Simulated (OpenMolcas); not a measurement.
# Ag³⁺ among point charges: CASSCF and CASPT2 levels and susceptibility

How does a field of 6 point charges split the states of Ag³⁺, and what χT follows?

Program: OpenMolcas 26.06. Level of theory: state-averaged CASSCF and CASPT2, spin-orbit coupling by RASSI with atomic mean-field integrals. These are calculated values, not measurements, unless marked.

## Step 1: What is computed

```
Species                           : Ag³⁺ (silver, Z = 47, 44 electrons)
Basis                             : ANO-RCC-VDZP [6s5p3d1f], 43 functions
Scalar Hamiltonian                : DKH2, point nucleus
Inactive shells                   : 1s 2s 2p 3s 3p 3d 4s 4p
Active space                      : 8 electrons in 5 orbitals (4d)
Some configurations of this space : 4d8
Orbitals                          : optimised for each spin and parity, averaged over all roots
```

The outer shells:

4d8
```
4d [↑↓][↑↓][↑↓][↑ ][↑ ]
```

The ion sits among 6 point charges of -1.7 e arranged as an octahedron (Oh), 2.18 Å from the ion.

The work runs as a chain of OpenMolcas steps in one folder; each step below is one input file. Labels, J, g values, rates, χT and fits are worked out afterwards by a script from the matrices that RASSI stores. The input lists half of the charges; inversion (Group=XYZ) makes the rest.

## Step 2: GATEWAY and SEWARD: basis and integrals

The input, a.inp:

```
&GATEWAY
Coord
1

Ag 0.0 0.0 0.0
Basis=ANO-RCC-VDZP
Group=XYZ
NoMove
AngMom=0.0 0.0 0.0
AMFI
XField
3 Angstrom 0
2.180000 0.000000 0.000000 -1.700000
0.000000 2.180000 0.000000 -1.700000
0.000000 0.000000 2.180000 -1.700000
&SEWARD
```

Standard output:

```text
Basis set label: AG.ANO-RCC...6S5P3D1F.

      Electronic valence basis set:
      ------------------
      Associated Effective Charge  47.000000 au
      Associated Actual Charge     47.000000 au
      Nuclear Model: Point charge

      Shell  nPrim  nBasis  Cartesian Spherical Contaminant
         s      21       6        X
         p      18       5        X
         d      13       3                 X
         f       6       1                 X
                  Relativistic Douglas-Kroll-Hess integrals:
                    - DKH order of Hamiltonian: 2
                    - DKH order of Properties : 0
                  Atomic mean-field integrals
```

## Step 3: CASSCF: triplets of even parity, 10 roots

The input, a.inp:

```
&RASSCF
FileOrb=start.orb
Symmetry=1
Spin=3
nActEl=8 0 0
Inactive=9 9
Ras2=5 0
CIRoot=10 10 1
SDav=10
CIMx=300
Iter=120 100
PrWF=0.3
OrbListing=Nothing
MaxOrb=0
>>> COPY $Project.JobIph JOB001
```

start.orb holds the contracted functions of the basis, ordered by shell, or the orbitals of the step before.

Standard output (excerpt; [...] marks lines left out):

```text
[...]
      Number of active orbitals                  5
[...]
      Spin quantum number                      1.0
[...]
      Active orbitals                            5   0
[...]
      Number of CSFs                            10
      Number of root(s) required                10
[...]
      Convergence after  8 iterations
[...]
      Natural orbitals and occupation numbers for root  1
      sym 1:   2.000000   2.000000   1.000000   2.000000   1.000000
      Natural orbitals and occupation numbers for root  2
      sym 1:   1.212992   1.787008   1.212992   2.000000   1.787008
      Natural orbitals and occupation numbers for root  3
      sym 1:   1.774719   1.225281   1.225281   2.000000   1.774719
::    RASSCF root number  1 Total energy:  -5317.11059513
::    RASSCF root number  2 Total energy:  -5317.09208301
::    RASSCF root number  3 Total energy:  -5317.09208301
[...]
::    RASSCF root number  7 Total energy:  -5317.07806674
::    RASSCF root number  8 Total energy:  -5317.01764135
::    RASSCF root number  9 Total energy:  -5317.01764135
::    RASSCF root number 10 Total energy:  -5317.01764135
```

## Step 4: CASSCF: singlets of even parity, 15 roots

The input, a.inp:

```
&RASSCF
FileOrb=start.orb
Symmetry=1
Spin=1
nActEl=8 0 0
Inactive=9 9
Ras2=5 0
CIRoot=15 15 1
SDav=15
CIMx=300
Iter=120 100
PrWF=0.3
OrbListing=Nothing
MaxOrb=0
>>> COPY $Project.JobIph JOB002
```

Standard output (excerpt; [...] marks lines left out):

```text
[...]
      Number of active orbitals                  5
[...]
      Spin quantum number                      0.0
[...]
      Active orbitals                            5   0
[...]
      Number of CSFs                            15
      Number of root(s) required                15
[...]
      Convergence after  7 iterations
[...]
      Natural orbitals and occupation numbers for root  1
      sym 1:   1.884731   1.111217   1.111217   1.892989   1.999847
      Natural orbitals and occupation numbers for root  2
      sym 1:   1.966980   1.111217   1.111217   1.958722   1.851865
      Natural orbitals and occupation numbers for root  3
      sym 1:   1.349664   1.449343   1.981653   1.654007   1.565333
::    RASSCF root number  1 Total energy:  -5317.04073470
::    RASSCF root number  2 Total energy:  -5317.04073470
::    RASSCF root number  3 Total energy:  -5317.02586718
[...]
::    RASSCF root number 12 Total energy:  -5316.98677137
::    RASSCF root number 13 Total energy:  -5316.98677137
::    RASSCF root number 14 Total energy:  -5316.98677137
::    RASSCF root number 15 Total energy:  -5316.85416836
```

## Step 5: State interaction with spin-orbit coupling

The input, a.inp:

```
&RASSI
NrOfJobIphs=2 10 15
1 2 3 4 5 6 7 8 9 10
1 2 3 4 5 6 7 8 9 10 11 12 13 14 15
IphNames
JOB001
JOB002
EJob
SpinOrbit
DIPRint=1.0
SOCoupling=1000.0
Subsets=2
Property=9
'ANGMOM' 1 'ANGMOM' 2 'ANGMOM' 3 'MLTPL  1' 1 'MLTPL  1' 2 'MLTPL  1' 3
'AMFI' 1 'AMFI' 2 'AMFI' 3
SOProperty=3
'ANGMOM' 1 'ANGMOM' 2 'ANGMOM' 3
```

Standard output (excerpt; [...] marks lines left out):

```text
SPIN-FREE ENERGIES:
  (Shifted by EMIN (a.u.) =      -5317.1105951338)
 SF State       Relative EMIN(au)   Rel lowest level(eV)    D:o, cm**(-1)      L_eff
     1             0.0000000000        0.0000000000              0.0000         3.0
     2             0.0185121279        0.5037406622           4062.9424         3.0
     3             0.0185121279        0.5037406622           4062.9424         3.0
     4             0.0185121279        0.5037406622           4062.9424         3.0
     5             0.0325283981        0.8851428052           7139.1582         3.0
     6             0.0325283981        0.8851428052           7139.1582         3.0
     7             0.0325283981        0.8851428052           7139.1582         3.0
    11             0.0698604329        1.9009992238          15332.5928         2.3
    12             0.0698604329        1.9009992238          15332.5928         2.3
    13             0.0847279562        2.3055651423          18595.6370         2.1
[...]
Eigenvalues of complex Hamiltonian:
   -----------------------------------
  (Shifted by EMIN (a.u.) =      -5317.1105951338)
 SO State       Relative EMIN(au)   Rel lowest level(eV)    D:o, cm**(-1)     J-value
     1            -0.0073818696        0.0000000000              0.0000         3.1
     2            -0.0073818696        0.0000000000              0.0000         3.0
     3            -0.0073818696        0.0000000000              0.0000         3.0
     4             0.0075228437        0.4055779107           3271.2065         3.0
     5             0.0075228437        0.4055779107           3271.2065         3.3
     6             0.0101673620        0.4775389199           3851.6111         1.8
     7             0.0101673620        0.4775389199           3851.6111         3.6
     8             0.0101673620        0.4775389199           3851.6111         3.6
     9             0.0179637225        0.6896886963           5562.7145         3.2
    10             0.0220425333        0.8006787944           6457.9100         2.3
    11             0.0220425333        0.8006787944           6457.9100         2.2
[...]
```

These steps: 7.5 s of run time, 1 thread, shared host.

States without spin-orbit coupling:

| state | degeneracy | E (cm-1) | free-ion L (%) |
| --- | --- | --- | --- |
| 3A2 | 1 | 0 | F (100) |
| 3T2 | 3 | 4063 | F (100) |
| 3T1 | 3 | 7139 | F (99) |
| 1E | 2 | 15333 | D (87) |
| 1T2 | 3 | 18596 | D (95) |
| 3T1 | 3 | 20401 | P (99) |
| 1A1 | 1 | 23391 | G (99) |
| 1T1 | 3 | 24523 | G (100) |
| 1E | 2 | 26589 | G (87) |
| 1T2 | 3 | 27176 | G (95) |
| 1A1 | 1 | 56279 | S (99) |

With spin-orbit coupling:

```json
{"E (cm-1)": "0.0", "Degeneracy": "3", "Label": "T2", "2S+1": "3"}
{"E (cm-1)": "3271", "Degeneracy": "2", "Label": "E", "2S+1": "3"}
{"E (cm-1)": "3852", "Degeneracy": "3", "Label": "T1", "2S+1": "3"}
{"E (cm-1)": "5563", "Degeneracy": "1", "Label": "A1", "2S+1": "3"}
{"E (cm-1)": "6458", "Degeneracy": "3", "Label": "T2", "2S+1": "3"}
{"E (cm-1)": "6682", "Degeneracy": "1", "Label": "A2", "2S+1": "3"}
{"E (cm-1)": "8415", "Degeneracy": "3", "Label": "T1", "2S+1": "3"}
{"E (cm-1)": "10179", "Degeneracy": "2", "Label": "E", "2S+1": "3"}
{"E (cm-1)": "10651", "Degeneracy": "3", "Label": "T2", "2S+1": "3"}
{"E (cm-1)": "17392", "Degeneracy": "2", "Label": "E", "2S+1": "1"}
{"E (cm-1)": "17963", "Degeneracy": "3", "Label": "T2", "2S+1": "3"}
{"E (cm-1)": "22204", "Degeneracy": "2", "Label": "E", "2S+1": "3"}
{"E (cm-1)": "23003", "Degeneracy": "3", "Label": "T1", "2S+1": "3"}
{"E (cm-1)": "23230", "Degeneracy": "1", "Label": "A1", "2S+1": "3"}
{"E (cm-1)": "23979", "Degeneracy": "3", "Label": "T2", "2S+1": "3"}
{"E (cm-1)": "25294", "Degeneracy": "1", "Label": "A1", "2S+1": "1"}
{"E (cm-1)": "26338", "Degeneracy": "3", "Label": "T1", "2S+1": "1"}
{"E (cm-1)": "28580", "Degeneracy": "2", "Label": "E", "2S+1": "1"}
{"E (cm-1)": "29043", "Degeneracy": "3", "Label": "T2", "2S+1": "1"}
{"E (cm-1)": "58606", "Degeneracy": "1", "Label": "A1", "2S+1": "1"}
```

Powder χT (cm³ K/mol): 2.30 at 2 K, 2.31 at 5 K, 2.31 at 10 K, 2.31 at 20 K, 2.33 at 50 K, 2.35 at 100 K, 2.38 at 150 K, 2.40 at 200 K, 2.43 at 250 K, 2.45 at 300 K.

A ligand-field fit to the states below 45000 cm-1 gives 10Dq = 3935 cm-1, B = 1021 cm-1 and C = 4085 cm-1 (C/B = 4.00), with a deviation of 59 cm-1.

Orbitals of the lowest block (energies include the constant potential of the surroundings):

```
shell     space  energy (hartree)  mean occupation  ⟨r²⟩ (bohr²)
   1s  inactive         -940.9429            2.000       0.00127
   2s  inactive         -140.8409            2.000        0.0213
   2p  inactive         -126.0654            6.000        0.0169
   3s  inactive          -26.3509            2.000         0.154
   3p  inactive          -21.3593            6.000         0.155
   3d  inactive          -13.4637           10.000         0.142
   4s  inactive           -3.2436            2.000         0.948
   4p  inactive           -1.6922            6.000          1.12
   4d      RAS2                              8.000          1.94
```

## Step 6: CASPT2: IPEA 0.25, imaginary shift 0.1 (closed shells correlated: 4s 4p)

The input, a.inp:

```
>>> COPY JOB001 $Project.JobIph
&CASPT2
Multistate=10 1 2 3 4 5 6 7 8 9 10
NoMult
Frozen=8 6
IPEA=0.25
Imaginary=0.1
MaxIter=60
WThr=0.0 0.3 0.05
PrWF=0.5
NoMix
>>> COPY JOB002 $Project.JobIph
&CASPT2
Multistate=15 1 2 3 4 5 6 7 8 9 10 11 12 13 14 15
NoMult
Frozen=8 6
IPEA=0.25
Imaginary=0.1
MaxIter=60
WThr=0.0 0.3 0.05
PrWF=0.5
NoMix
```

Standard output (excerpt; [...] marks lines left out):

```text
[...]
      Active orbitals                            5   0
[...]
      E2 (Variational):          -0.2873313711
      Total energy:           -5317.3979265049
[...]
::    CASPT2 Root  1     Total energy:  -5317.39792650
::    CASPT2 Root  2     Total energy:  -5317.38007690
[...]
::    CASPT2 Root 12     Total energy:  -5317.28042911
::    CASPT2 Root 13     Total energy:  -5317.28018760
::    CASPT2 Root 14     Total energy:  -5317.28018557
::    CASPT2 Root 15     Total energy:  -5317.17117136
```

This run took 2.3 s in all on 1 thread, shared host.

SS-CASPT2: lowest energy less the reference's lowest, -0.2873 hartree; reference weights 0.945 to 0.952.

States without spin-orbit coupling:

| state | degeneracy | E (cm-1) | free-ion L (%) |
| --- | --- | --- | --- |
| 3A2 | 1 | 0 | F (100) |
| 3T2 | 3 | 4022 | F (100) |
| 3T1 | 3 | 7294 | F (99) |
| 1E | 2 | 13131 | D (87) |
| 1T2 | 3 | 16110 | D (95) |
| 3T1 | 3 | 18557 | P (99) |
| 1A1 | 1 | 21524 | G (99) |
| 1T1 | 3 | 23157 | G (100) |
| 1E | 2 | 25361 | G (87) |
| 1T2 | 3 | 25823 | G (95) |
| 1A1 | 1 | 49767 | S (99) |

With spin-orbit coupling:

```csv
E (cm-1),Degeneracy,Label,2S+1
0,3,T2,3
3250,2,E,3
3870,3,T1,3
5710,1,A1,3
6410,3,T2,3
6660,1,A2,3
8530,3,T1,3
9690,2,E,3
10630,3,T2,3
15910,2,E,3
15960,3,T2,3
20330,2,E,3
21180,3,T1,3
21300,1,A1,3
21920,3,T2,3
23470,1,A1,1
25000,3,T1,1
27380,2,E,1
27710,3,T2,1
52220,1,A1,1
```

Powder χT (cm³ K/mol): 2.30 at 2 K, 2.30 at 5 K, 2.31 at 10 K, 2.31 at 20 K, 2.33 at 50 K, 2.35 at 100 K, 2.38 at 150 K, 2.40 at 200 K, 2.43 at 250 K, 2.45 at 300 K.

## Step 7: The methods side by side

A. CASSCF
B. SS-CASPT2, IPEA 0.25, imaginary shift 0.1 (closed shells correlated: 4s 4p)

```csv
method,ground state,first state of that spin (cm-1),first gap with spin-orbit (cm-1),χT at 300 K
A,3A2,3T2 4063,3271.2,2.45
B,3A2,3T2 4022,3254.5,2.45
```

## Step 8: Results

| quantity | value |
| --- | --- |
| method | SS-CASPT2, IPEA 0.25, imaginary shift 0.1 (closed shells correlated: 4s 4p) |
| spin-free ground state | 3A2, 1-fold in its orbital part |
| first state of the same spin within the active space | 3T2 at 4020 cm⁻¹ |
| lowest level | 3-fold T2 |
| next level | 3254.5 cm⁻¹ |
| χT at 300 K | 2.45 cm³ K/mol |
| effective moment at 300 K | 4.43 μB |

Cost by method:

| method | time of its own steps | time with the reference |
| --- | --- | --- |
| A. CASSCF | 7.5 s | 7.5 s |
| B. SS-CASPT2, IPEA 0.25, imaginary shift 0.1, +4s 4p | 2.3 s | 9.8 s |

Times are of one thread on a shared host.

The spin-free ground state (3A2) comes to 100 % from free-ion F terms and keeps the highest spin of the shell. χT at 300 K is 2.45, against 1.00 cm³ K/mol for the spin alone, so orbital moment adds to it. CASPT2 does not keep the components of a term degenerate, and the means are used. The field of point charges can differ much from that of real complexes. This is an electrostatic model: the charges have no orbitals.
